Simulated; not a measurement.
This script for a single point of As₂Se, space group I4_1/amd with the Python package of the program (0.2.0) holds a mistake.

The script, `scf.py`:
```python
"""Self-consistent field of As2Se at the given structure."""

import dft as az
import numpy as np

structure = (
    az.Lattice.of((-3.529418, 3.529418, 2.653571), (3.529418, -3.529418, 2.653571), (3.529418, 3.529418, -2.653571))
    .atom("As", (0.875, 0.125, 0.75))
    .atom("As", (0.375, 0.125, 0.25))
    .atom("As", (0.875, 0.625, 0.75))
    .atom("As", (0.875, 0.125, 0.25))
    .atom("Se", (0.5, 0.5, 0.0))
    .atom("Se", (0.25, 0.75, 0.5))
)

# functional, basis and sampling
calc = (
    structure.calculation()
    .functional("r2SCAN")
    .pseudopotentials("paw")
    .kpoints(4, 4, 4)
    .occupations("fixed")
    .basis(550)
    .density_of_states(energy_step=0.1, method="tetrahedron", nscf_kmesh_spacing=0.24)
    .band_table()
)
outcome = calc.run()
r = outcome.report

energy = r["free_energy_ev"]
print("As2Se: {:.6f} eV = {:.6f} Ry = {:.6f} Ha".format(energy, energy / 13.605693, energy / 27.211386))
print("Fermi level {:.4f} eV, {} k-points, {} symmetry operations".format(r["fermi_energy_ev"], r["n_kpoints"], r["n_symmetry_ops"]))

dos = outcome.density_of_states()
energy = np.asarray(dos.energies_ev) - dos.fermi_ev
top = min(levels[-1] for levels in r["eigenvalues_ev"]) - dos.fermi_ev  # the computed bands end here
for spin, channel in enumerate(dos.channels):
    g = np.asarray(channel.g_bin_mean_per_ev)
    peak = np.where(np.abs(energy) < 8, g, 0).argmax()
    print(f"channel {spin}: g(E_F) = {np.interp(0.0, energy, g):.3f} states/eV, highest peak within 8 eV {g[peak]:.2f} at {energy[peak]:.2f} eV")
grid = np.arange(-6, min(8, top), 0.5)
columns = [grid] + [np.interp(grid, energy, ch.g_bin_mean_per_ev) for ch in dos.channels]
np.savetxt("dos_as2se.dat", np.column_stack(columns), fmt="%.3f", header="E-EF (eV), states/eV by channel")

print(len(r["kpoints_frac"]), "irreducible k-points (fractions, weight)")
for k, weight in list(zip(r["kpoints_frac"], r["kweights"]))[:20]:
    print("  {:8.4f} {:8.4f} {:8.4f}".format(*k), f"{weight:10.6f}")
```

```console
$ python scf.py
RunWarning: iter 1: σ=0 fill of 46 bands saw a band overlap (occupied 9.9221 eV > unoccupied 9.7744 eV) — on an unconverged iterate often a transient of an unconverged empty band; one that stands at the close is told there (band_overlap_at_count); if the run [...]
RunWarning: the bands overlap at the fill by count (46 filled at each k-point of a channel): the highest filled level, 9.969359 eV at k-index 6, stands 0.1572 eV over the lowest empty one, 9.812141 eV at k-index 2, so that a fill of the lowest levels lies [...]
RunWarning: the bands of the NSCF analysis pass on 40 k-points overlap at the fill by count (46 filled at each k-point of a channel): the highest filled level, 9.957221 eV at k-index 17, stands 0.3197 eV over the lowest empty one, 9.637508 eV at k-index 3, so [...]
As2Se: -30413.528631 eV = -2235.353145 Ry = -1117.676572 Ha
Fermi level 9.9694 eV, 13 k-points, 16 symmetry operations
channel 0: g(E_F) = 0.378 states/eV, highest peak within 8 eV 5.74 at 2.54 eV
13 irreducible k-points (fractions, weight)
    0.0000   0.0000   0.0000   0.015625
    0.0000   0.0000   0.2500   0.062500
    0.0000   0.0000  -0.5000   0.031250
    0.0000   0.2500   0.0000   0.125000
    0.0000   0.2500   0.2500   0.250000
    0.0000  -0.5000   0.0000   0.062500
    0.0000  -0.5000   0.2500   0.125000
    0.2500   0.2500   0.2500   0.031250
    0.2500   0.2500  -0.2500   0.031250
    0.2500  -0.5000  -0.5000   0.125000
    0.2500  -0.2500   0.2500   0.062500
    0.2500  -0.2500  -0.5000   0.062500
   -0.5000  -0.5000  -0.5000   0.015625
```
(Warnings from the package without file and line, shortened.)

The script ran to its end, but the result can't be trusted. Why?

The fault: fixed occupations, though the bands overlap at this level of theory. The change:

```diff
--- before
+++ after
@@ -21,3 +21,3 @@
     .kpoints(4, 4, 4)
-    .occupations("fixed")
+    .occupations("fermi_dirac", width=0.05)
     .basis(550)
```

After the fix:

```console
$ python scf.py
As2Se: -30413.586095 eV = -2235.357368 Ry = -1117.678684 Ha
Fermi level 9.8535 eV, 13 k-points, 16 symmetry operations
channel 0: g(E_F) = 0.289 states/eV, highest peak within 8 eV 5.68 at 2.59 eV
13 irreducible k-points (fractions, weight)
    0.0000   0.0000   0.0000   0.015625
    0.0000   0.0000   0.2500   0.062500
    0.0000   0.0000  -0.5000   0.031250
    0.0000   0.2500   0.0000   0.125000
    0.0000   0.2500   0.2500   0.250000
    0.0000  -0.5000   0.0000   0.062500
    0.0000  -0.5000   0.2500   0.125000
    0.2500   0.2500   0.2500   0.031250
    0.2500   0.2500  -0.2500   0.031250
    0.2500  -0.5000  -0.5000   0.125000
    0.2500  -0.2500   0.2500   0.062500
    0.2500  -0.2500  -0.5000   0.062500
   -0.5000  -0.5000  -0.5000   0.015625
```

File `dos_as2se.dat` afterwards:
```text
# E-EF (eV), states/eV by channel
-6.000 3.771
-5.500 2.931
-5.000 3.013
-4.500 3.087
-4.000 2.920
-3.500 3.447
-3.000 4.327
-2.500 3.823
-2.000 4.481
-1.500 2.959
-1.000 2.545
-0.500 3.129
0.000 0.289
0.500 2.177
1.000 1.941
1.500 2.607
2.000 3.236
2.500 3.806
3.000 3.196
3.500 3.414
4.000 3.090
4.500 4.027
5.000 2.686
5.500 1.025
6.000 1.054
```

What to keep in mind:
- Total energies depend on the potentials; only differences at equal settings carry meaning. A total without «per atom» is that of the cell as typed.
- For a metal this k-point mesh is coarse: on a finer one energies can move by several to tens of meV an atom and pressures by half a GPa or more, differences at one mesh by less.
- Only differences from the Fermi energy are physical; the zero of the scale is a convention.
- Semilocal functionals can close the gap of narrow semiconductors, so an overlap this small needn't be real.
- This cell is a computed structure, which may not be the phase found in nature.
- The computed bands are complete only to about 6.2 eV above the Fermi level; beyond that the density of states is undercounted.
- The whole script took 20 s on 1 thread of Intel(R) Xeon(R) Platinum 8375C CPU @ 2.90GHz (Ice Lake) (shared host), peak memory 0.83 GiB.

(Lines on the test bed's own set-up are left out of the output.)
